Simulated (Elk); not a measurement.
# LaMgO3 (Pm-3m) in Elk: further runs

The runs below take LaMgO3 through band structure, with PBEsol, LDA.

Program: Elk 11.2.3 (patched build). These are calculated values, not measurements. Logs are shortened: lines on timing, memory, paths and dates and some standing lists are left out, and cuts for length are marked.

### 1 The crystal as given

The structure is cubic, space group Pm-3m (No. 221). The conventional cell has a = 3.946 Å, b = 3.946 Å, c = 3.946 Å, α = 90.00°, β = 90.00°, γ = 90.00°. Around La (site symmetry m-3m) lie 12 O at 2.79 Å. Around Mg (site symmetry m-3m) lie 6 O at 1.97 Å. O (site symmetry 4/mmm) has 2 Mg at 1.97 Å as nearest neighbours.

The cell comes from a database or a generator and needn't be the stable form of this composition.

### 2 Band structure, PBEsol

The input, elk.in:

```
tasks
  0
  21

xctype
  22

rgkmax
  8.0

gmaxvr
  14.0

lmaxapw
  9

lmaxo
  8

nrmtscf
  1.5

nempty
  8

epspot
  1e-06

epsengy
  1e-05

maxscl
  120

stype
  3

swidth
  0.001837466

tforce
  .true.

plot1d
  6 80
  0.0 0.0 0.0
  0.0 0.5 0.0
  0.5 0.5 0.0
  0.0 0.0 0.0
  0.5 0.5 0.5
  0.0 0.5 0.0

sppath
  './'

avec
  7.45646055556 0.00000000000 0.00000000000
  0.00000000000 7.45646055556 0.00000000000
  0.00000000000 0.00000000000 7.45646055556

atoms
  3
  'La.in'
  1
  0.0000000000 0.0000000000 0.0000000000   0.000 0.000 0.000
  'Mg.in'
  1
  0.5000000000 0.5000000000 0.5000000000   0.000 0.000 0.000
  'O.in'
  3
  0.0000000000 0.5000000000 0.5000000000   0.000 0.000 0.000
  0.5000000000 0.0000000000 0.5000000000   0.000 0.000 0.000
  0.5000000000 0.5000000000 0.0000000000   0.000 0.000 0.000

ngridk
  7 7 7
```

The input, La.in:

```
 'La'                                       : spsymb
 'lanthanum'                                : spname
  -57.0000                                  : spzn
   253209.2366                              : spmass
  0.264906E-06    2.4300    51.9000    700    : rminsp, rmt, rmaxsp, nrmt
  19                                        : nstsp
   1   0   1   2.00000  T                   : nsp, lsp, ksp, occsp, spcore
   2   0   1   2.00000  T
   2   1   1   2.00000  T
   2   1   2   4.00000  T
   3   0   1   2.00000  T
   3   1   1   2.00000  T
   3   1   2   4.00000  T
   3   2   2   4.00000  T
   3   2   3   6.00000  T
   4   0   1   2.00000  T
   4   1   1   2.00000  T
   4   1   2   4.00000  T
   4   2   2   4.00000  T
   4   2   3   6.00000  T
   5   0   1   2.00000  F
   5   1   1   2.00000  F
   5   1   2   4.00000  F
   5   2   2   1.00000  F
   6   0   1   2.00000  F
   1                                        : apword
    0.1500   0  F                           : apwe0, apwdm, apwve
   0                                        : nlx
  6    : nlorb
   0   2                                    : lorbl, lorbord
    0.1500   0  F                           : lorbe0, lorbdm, lorbve
    0.1500   1  F
   1   2                                    : lorbl, lorbord
    0.1500   0  F                           : lorbe0, lorbdm, lorbve
    0.1500   1  F
   2   2                                    : lorbl, lorbord
    0.1500   0  F                           : lorbe0, lorbdm, lorbve
    0.1500   1  F
   0   2                                    : lorbl, lorbord
    0.1500   0  F                           : lorbe0, lorbdm, lorbve
   -1.4321   0  T
   1   2                                    : lorbl, lorbord
    0.1500   0  F                           : lorbe0, lorbdm, lorbve
   -0.7953   0  T
   3   2
    0.5000   0  F
    0.5000   1  F
```

The input, Mg.in:

```
 'Mg'                                       : spsymb
 'magnesium'                                : spname
  -12.0000                                  : spzn
   44305.30466                              : spmass
  0.577350E-06    1.9100    43.7580    400    : rminsp, rmt, rmaxsp, nrmt
   5                                        : nstsp
   1   0   1   2.00000  T                   : nsp, lsp, ksp, occsp, spcore
   2   0   1   2.00000  F
   2   1   1   2.00000  F
   2   1   2   4.00000  F
   3   0   1   2.00000  F
   1                                        : apword
    0.1500   0  F                           : apwe0, apwdm, apwve
   0                                        : nlx
  5    : nlorb
   0   2                                    : lorbl, lorbord
    0.1500   0  F                           : lorbe0, lorbdm, lorbve
    0.1500   1  F
   1   2                                    : lorbl, lorbord
    0.1500   0  F                           : lorbe0, lorbdm, lorbve
    0.1500   1  F
   0   2                                    : lorbl, lorbord
    0.1500   0  F                           : lorbe0, lorbdm, lorbve
   -2.9139   0  T
   1   2                                    : lorbl, lorbord
    0.1500   0  F                           : lorbe0, lorbdm, lorbve
   -1.7134   0  T
   2   2
    0.3000   0  F
    0.3000   1  F
```

The input, O.in:

```
 'O'                                        : spsymb
 'oxygen'                                   : spname
  -8.00000                                  : spzn
   29165.12205                              : spmass
  0.707107E-06    1.5600    30.4661    300    : rminsp, rmt, rmaxsp, nrmt
   4                                        : nstsp
   1   0   1   2.00000  T                   : nsp, lsp, ksp, occsp, spcore
   2   0   1   2.00000  F
   2   1   1   2.00000  F
   2   1   2   2.00000  F
   1                                        : apword
    0.1500   0  F                           : apwe0, apwdm, apwve
   0                                        : nlx
   3                                        : nlorb
   0   2                                    : lorbl, lorbord
    0.1500   0  F                           : lorbe0, lorbdm, lorbve
    0.1500   1  F
   1   2                                    : lorbl, lorbord
    0.1500   0  F                           : lorbe0, lorbdm, lorbve
    0.1500   1  F
   0   2                                    : lorbl, lorbord
    0.1500   0  F                           : lorbe0, lorbdm, lorbve
   -0.8727   0  T
```

Potentials or basis: APW+lo.

The run is started by

```console
> OMP_NUM_THREADS=8 elk
```

INFO.OUT:

```text
┌─────────────────────────┐
│ Elk code version 11.2.3 │
└─────────────────────────┘

All units are atomic (Hartree, Bohr, etc.)

┌─────────────────────────────────────────────────┐
│ Ground-state run starting from atomic densities │
└─────────────────────────────────────────────────┘

Lattice vectors :
   7.456460556       0.000000000       0.000000000
   0.000000000       7.456460556       0.000000000
   0.000000000       0.000000000       7.456460556

Reciprocal lattice vectors :
  0.8426498418       0.000000000       0.000000000
   0.000000000      0.8426498418       0.000000000
   0.000000000       0.000000000      0.8426498418

Unit cell volume      :    414.5702891
Brillouin zone volume :   0.5983308982

Muffin-tin inner radius fraction :   0.1000000000E-01

Nuclei treated as point charges

Species : 1 (La)
 parameters loaded from : La.in
 name : lanthanum
 nuclear charge    :   -57.00000000
 electronic charge :    57.00000000
 atomic mass :    253209.2366
 muffin-tin radius :    2.430000000
 number of radial points in muffin-tin :   1049
 inner part over the whole radius :   0.9939759382E-02
 number on inner part of muffin-tin    :    755
 approximate nuclear radius :   0.9226798129E-04
 number of mesh points to nuclear radius :    400
 atomic positions (lattice), magnetic fields (Cartesian) :
  1 :   0.00000000  0.00000000  0.00000000    0.00000000  0.00000000  0.00000000

Species : 2 (Mg)
 parameters loaded from : Mg.in
 name : magnesium
 nuclear charge    :   -12.00000000
 electronic charge :    12.00000000
 atomic mass :    44305.30466
 muffin-tin radius :    1.910000000
 number of radial points in muffin-tin :    597
 inner part over the whole radius :   0.9750962558E-02
 number on inner part of muffin-tin    :    418
 approximate nuclear radius :   0.5710277704E-04
 number of mesh points to nuclear radius :    194
 atomic positions (lattice), magnetic fields (Cartesian) :
  1 :   0.50000000  0.50000000  0.50000000    0.00000000  0.00000000  0.00000000

Species : 3 (O)
 parameters loaded from : O.in
 name : oxygen
 nuclear charge    :   -8.000000000
 electronic charge :    8.000000000
 atomic mass :    29165.12205
 muffin-tin radius :    1.560000000
 number of radial points in muffin-tin :    449
 inner part over the whole radius :   0.9810476244E-02
 number on inner part of muffin-tin    :    311
 approximate nuclear radius :   0.5115538663E-04
 number of mesh points to nuclear radius :    141
 atomic positions (lattice), magnetic fields (Cartesian) :
  1 :   0.00000000  0.50000000  0.50000000    0.00000000  0.00000000  0.00000000
  2 :   0.50000000  0.00000000  0.50000000    0.00000000  0.00000000  0.00000000
  3 :   0.50000000  0.50000000  0.00000000    0.00000000  0.00000000  0.00000000

Total number of atoms per unit cell :    5
Total muffin-tin volume :    136.9986813
 ratio of muffin-tin to unit cell volume :   0.3304594780

Spin treatment :
 spin-unpolarised

Number of Bravais lattice symmetries :   48
Number of crystal symmetries         :   48
Crystal has inversion symmetry
Real symmetric eigensolver will be used

k-point grid :      7     7     7
k-point offset :    0.000000000       0.000000000       0.000000000
[... 73 lines left out ...]
 total energy                :     -8920.7848978914
[... 12 lines left out ...]
 interstitial                :    7.439338461
 muffin-tins (core leakage)
  species : 1 (La)
   atom 1                    :    53.18197425     (  0.1662276833E-02)
  species : 2 (Mg)
   atom 1                    :    10.36255650     ( -0.3284358789E-06)
  species : 3 (O)
   atom 1                    :    7.338710266     ( -0.7381583726E-06)
   atom 2                    :    7.338710266     ( -0.7381583726E-06)
   atom 3                    :    7.338710266     ( -0.7381583726E-06)
 total in muffin-tins        :    85.56066154
 total calculated charge     :    92.99825180
 total charge                :    93.00000000
 error                       :   0.1748197631E-02

┌─────────────────┐
│ Loop number : 2 │
└─────────────────┘

Energies :
 Fermi                       :     0.45816244802670E-01
 sum of occupied eigenvalues :     -5461.8861782019
 electron kinetic            :      9514.2305465996
 core electron kinetic       :      9343.8328404535
 Coulomb                     :     -18193.025416724
 Coulomb potential           :     -14652.589781999
 nuclear-nuclear             :     -881.21462524417
 electron-nuclear            :     -19984.601290095
 Madelung                    :     -10866.730525724
 xc potential                :     -323.52694280250
 exchange                    :     -237.25196136056
 correlation                 :     -5.0246728618342
 electron entropic           :    -0.19093050189258E-02
 total energy                :     -8921.0734136518
[... 12 lines left out ...]
 interstitial                :    7.458321585
 muffin-tins (core leakage)
  species : 1 (La)
   atom 1                    :    53.18872368     (  0.1660232006E-02)
  species : 2 (Mg)
   atom 1                    :    10.36411586     ( -0.3284358780E-06)
  species : 3 (O)
   atom 1                    :    7.329612960     ( -0.7379705176E-06)
   atom 2                    :    7.329612960     ( -0.7379705176E-06)
   atom 3                    :    7.329612960     ( -0.7379705176E-06)
 total in muffin-tins        :    85.54167841
 total calculated charge     :    92.99825410
 total charge                :    93.00000000
 error                       :   0.1745902215E-02

RMS change in Kohn-Sham potential (target) :   0.9722533367     (  0.1000000000E-05)
Absolute change in total energy (target)   :   0.2885157605     (  0.1000000000E-04)

[... 15 loops left out; their totals and residuals stand in TOTENERGY.OUT and RMSDVS.OUT ...]

┌──────────────────┐
│ Loop number : 18 │
└──────────────────┘

Energies :
 Fermi                       :     0.26480504150059
 sum of occupied eigenvalues :     -5450.1596444695
 electron kinetic            :      9514.0965793191
 core electron kinetic       :      9343.8455789720
 Coulomb                     :     -18191.883774794
 Coulomb potential           :     -14646.729054898
 nuclear-nuclear             :     -881.21462524417
 electron-nuclear            :     -19987.972388432
 Madelung                    :     -10868.519247345
 xc potential                :     -317.52716889066
 exchange                    :     -236.76286430575
 correlation                 :     -5.0365545931988
 electron entropic           :    -0.17547931628124E-02
 total energy                :     -8919.5883691666
[... 12 lines left out ...]
 interstitial                :    8.134998138
 muffin-tins (core leakage)
  species : 1 (La)
   atom 1                    :    53.53966463     (  0.1614711872E-02)
  species : 2 (Mg)
   atom 1                    :    10.41319126     ( -0.3284358874E-06)
  species : 3 (O)
   atom 1                    :    6.970715323     ( -0.7349064628E-06)
   atom 2                    :    6.970715323     ( -0.7349064628E-06)
   atom 3                    :    6.970715323     ( -0.7349064628E-06)
 total in muffin-tins        :    84.86500186
 total calculated charge     :    92.99831066
 total charge                :    93.00000000
 error                       :   0.1689339992E-02

RMS change in Kohn-Sham potential (target) :   0.1502713855E-07 (  0.1000000000E-05)
Absolute change in total energy (target)   :   0.6360694897E-05 (  0.1000000000E-04)

Convergence targets achieved

┌──────────────────┐
│ Loop number : 19 │
└──────────────────┘

Energies :
 Fermi                       :     0.26480503335584
 sum of occupied eigenvalues :     -5450.1596454205
 electron kinetic            :      9514.0965788003
 core electron kinetic       :      9343.8455787058
 Coulomb                     :     -18191.883775046
 Coulomb potential           :     -14646.729055045
 nuclear-nuclear             :     -881.21462524417
 electron-nuclear            :     -19987.972388793
 Madelung                    :     -10868.519247524
 xc potential                :     -317.52716917610
 exchange                    :     -236.76286430527
 correlation                 :     -5.0365545934264
 electron entropic           :    -0.17547931324577E-02
 total energy                :     -8919.5883699377
[... 12 lines left out ...]
 interstitial                :    8.134998150
 muffin-tins (core leakage)
  species : 1 (La)
   atom 1                    :    53.53966464     (  0.1614711885E-02)
  species : 2 (Mg)
   atom 1                    :    10.41319126     ( -0.3284358798E-06)
  species : 3 (O)
   atom 1                    :    6.970715317     ( -0.7349068381E-06)
   atom 2                    :    6.970715317     ( -0.7349068381E-06)
   atom 3                    :    6.970715317     ( -0.7349068381E-06)
 total in muffin-tins        :    84.86500185
 total calculated charge     :    92.99831066
 total charge                :    93.00000000
 error                       :   0.1689340006E-02

┌──────────────────────────────┐
│ Self-consistent loop stopped │
└──────────────────────────────┘

Warning : core states of species 1 leak from the muffin-tin :   0.1614711885E-02

Warning : forces by one radial function for each l from d on (see nxlo)

Wrote STATE.OUT

Warning : forces can be off the total's slope at a low rgkmax or by a GGA

Forces :
 species :    1 (La)
  atom :    1
   Hellmann-Feynman          :     0.00000000    0.00000000    0.00000000
   IBS                       :    -0.00000000   -0.00000000    0.00000000
   total force               :     0.00000000    0.00000000    0.00000000
   total magnitude           :     0.00000000
 species :    2 (Mg)
  atom :    1
   Hellmann-Feynman          :     0.00000000   -0.00000000    0.00000000
   IBS                       :    -0.00000000    0.00000000    0.00000000
   total force               :    -0.00000000   -0.00000000    0.00000000
   total magnitude           :     0.00000000
 species :    3 (O)
  atom :    1
   Hellmann-Feynman          :    -0.00000000    0.00000000    0.00000000
   IBS                       :     0.00000000   -0.00000000    0.00000000
   total force               :    -0.00000000   -0.00000000    0.00000000
   total magnitude           :     0.00000000
  atom :    2
   Hellmann-Feynman          :     0.00000000   -0.00000000    0.00000000
   IBS                       :    -0.00000000    0.00000000    0.00000000
   total force               :     0.00000000   -0.00000000    0.00000000
   total magnitude           :     0.00000000
  atom :    3
   Hellmann-Feynman          :    -0.00000000    0.00000000    0.00000000
   IBS                       :     0.00000000   -0.00000000    0.00000000
   total force               :     0.00000000   -0.00000000    0.00000000
   total magnitude           :     0.00000000
```

Run time: 52 s. Hardware: 8 threads of Intel Xeon at 2.50GHz (Skylake/Cascade Lake), shared host; peak memory 0.56 GiB.

Results:

| Quantity | Value |
| --- | --- |
| Free energy | -242714.3643 eV |
| Band gap along the path | none (metal or under the smearing width) |
| Density of states at the Fermi level | 5.95 states/eV per cell |

Levels at the corners of the path, in eV from the Fermi level:
| point | band 15 | band 16 | band 17 | band 18 | band 19 | band 20 | band 21 | band 22 | band 23 | band 24 |
| --- | --- | --- | --- | --- | --- | --- | --- | --- | --- | --- |
| Γ | -1.03 | -1.03 | -1.03 | 0.24 | 0.24 | 0.24 | 3.40 | 3.40 | 4.09 | 4.26 |
| X | -2.05 | -2.03 | -1.23 | -1.23 | -0.38 | -0.38 | 3.86 | 4.00 | 4.08 | 4.15 |
| M | -2.07 | -1.80 | -1.04 | -1.04 | -0.47 | 0.13 | 3.88 | 3.88 | 4.11 | 4.12 |
| Γ | -1.03 | -1.03 | -1.03 | 0.24 | 0.24 | 0.24 | 3.40 | 3.40 | 4.09 | 4.26 |
| R | -2.07 | -0.44 | -0.44 | 0.16 | 0.16 | 0.16 | 3.98 | 3.98 | 3.98 | 4.19 |
| X | -2.05 | -2.03 | -1.23 | -1.23 | -0.38 | -0.38 | 3.86 | 4.00 | 4.08 | 4.15 |

Caveat: spin-orbit coupling is left out, which moves the levels of the heavy elements; an odd number of electrons without spin polarisation forces a metal; a magnetic or distorted state may lie lower; some core charge leaks from the spheres.

### 3 Band structure, LDA

elk.in, as its differences from that of step 2:

```diff
@@ -5,3 +5,3 @@
 xctype
-  22
+  3
```

La.in is that of step 2.

Mg.in is that of step 2.

O.in is that of step 2.

Potentials or basis: APW+lo.

The run is started by

```console
> OMP_NUM_THREADS=8 elk
```

Run time: 47 s. Hardware: 8 threads of Intel Xeon at 2.50GHz (Skylake/Cascade Lake), shared host; peak memory 0.45 GiB.

It converged, with:

```yaml
Free_energy: -242602.5326 eV
Band_gap_along_the_path: none (metal or under the smearing width)
Density_of_states_at_the_Fermi_level: 5.95 states/eV per cell
```

Levels at the corners of the path, in eV from the Fermi level:
```tsv
point	band 17	band 18	band 19	band 20	band 21	band 22
Γ	-1.03	0.24	0.24	0.24	3.41	3.41
X	-1.23	-1.23	-0.38	-0.38	3.80	3.94
M	-1.04	-1.04	-0.47	0.13	3.82	3.82
Γ	-1.03	0.24	0.24	0.24	3.41	3.41
R	-0.45	0.16	0.16	0.16	3.92	3.92
X	-1.23	-1.23	-0.38	-0.38	3.80	3.94
```

Caveat: spin-orbit coupling is left out, which moves the levels of the heavy elements; an odd number of electrons without spin polarisation forces a metal; a magnetic or distorted state may lie lower; some core charge leaks from the spheres.
